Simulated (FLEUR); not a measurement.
## Si under changes of volume

One of the cells (20.165 Å³/atom); the others are scaled copies at fixed shape and fractional positions:

```xyz
2
Lattice="0.0000 2.7219 2.7219 2.7219 0.0000 2.7219 2.7219 2.7219 0.0000" Properties=species:S:1:pos:R:3 pbc="T T T"
Si    2.7219    2.7219    2.7219
Si    4.0828    4.0828    4.0828
```

```yaml
Program: FLEUR MaX-R8.1 (later development tree)
Functional: BLYP
Potentials_or_basis: all-electron
Basis: FLAPW
Kmax: 4.9 1/bohr
k_mesh: 8 × 8 × 8
Occupations: fermi-dirac, width 0.05 eV
Spin: no spin polarisation
```

```csv
volume (Å³/atom),energy over the lowest point (meV/atom),gap on the mesh (eV)
18.955,66.31,0.75
19.358,?,?
20.165,11.21,0.84
20.971,0.00,0.89
21.375,0.41,0.91
```

Q: What does the run at 19.358 Å³/atom give?

A: Energy over the lowest point 42.20 meV/atom; gap on the mesh 0.78 eV.

Worked out: A Birch-Murnaghan fit of order 2 (a polynomial in V^(-2/3)) to the other rows has its minimum at 21.11 Å³/atom with B0 = V·E''(V) = 81 GPa. It gives 42.22 meV/atom at 19.358 Å³/atom, against the run's 42.20. A straight line through the other rows of the gap, of slope 1.34 eV per unit of ln V, gives 0.78 eV, against the run's 0.78.

Energies are extrapolated to zero smearing.

A mesh can miss the band edges.

Run times: 5 timed runs behind this (BLYP equation of state; inputs of 2 atoms) needed 30 to 42 s of wall time each (median 34 s), on one thread of Arm Neoverse V1. Launch command: `inpgen -f crystal.txt -profile fastHighL; fleur_MPI`. The hosts were shared, so the times are rough.
